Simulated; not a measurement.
Set up this calculation, as the native input.

```
Task                : single point
Functional          : PBE
Potentials or basis : built-in PAW
Cutoff              : 420 eV (not typed: the program's choice for these potentials)
k mesh              : 7 × 7 × 7
Occupations         : fermi-dirac, width 0.05 eV
Spin                : collinear spin, ferromagnetic start
Starting moments    : [1.8, 0.0] μB
Fixed moment        : 1.8 μB
```

The system is GdO.

```
CELL_PARAMETERS angstrom
0.00000 2.70000 2.70000
2.70000 0.00000 2.70000
2.70000 2.70000 0.00000
ATOMIC_POSITIONS crystal
Gd 0.00000 0.00000 0.00000
O 0.75000 0.75000 0.75000
```

These files were run (other wordings do the same):

input.yaml

```yaml
crystal:
  lattice:
    - [0.0, 2.7, 2.7]
    - [2.7, 0.0, 2.7]
    - [2.7, 2.7, 0.0]
  atoms:
    - { symbol: Gd, position: [0.0, 0.0, 0.0], spin: 1.8 }
    - { symbol: O, position: [0.75, 0.75, 0.75] }
hamiltonian:
  xc: pbe
  pseudopotentials: { kind: paw }
magnetization:
  spin_polarized: true
  initial_magnetization: 1.8
  spin_locking: { lock_magnetization: hard }
kpoints:
  mp_grid: { grid: [7, 7, 7] }
scf:
  occupations: { method: fermi_dirac, width: 0.05 }
  lower_state_search: "off"
output:
  forces: true
  stress: true
  eigenvalues: true
```

Potentials or basis: built-in PAW.

Command:

```sh
$ dft run input.yaml --threads 2 --pin off --max-ram 5632MiB --backend cpu --events-out ev --progress --plain --runs-dir out
```

It gave:

```
Pressure        : -1.8 GPa
Net moment      : 1.80 μB per cell
Absolute moment : 2.86 μB per cell
Site moments    : Gd +2.09; O +0.00 μB
```

Caveat: the pressure holds a Pulay correction of +0.3 GPa for the finite cutoff; spin-orbit coupling is left out, which moves the levels of the heavy elements; the total moment is fixed, so each spin has its own Fermi level; a cell with one magnetic atom can't hold antiferromagnetic order, which such compounds often take; without U or exact exchange the f levels are misplaced, which can close gaps and shift moments and volumes; the thresholds are loose for stress.

It took 5.1 s on 2 threads of Arm Neoverse V1, on a shared host, peak memory 0.31 GiB.
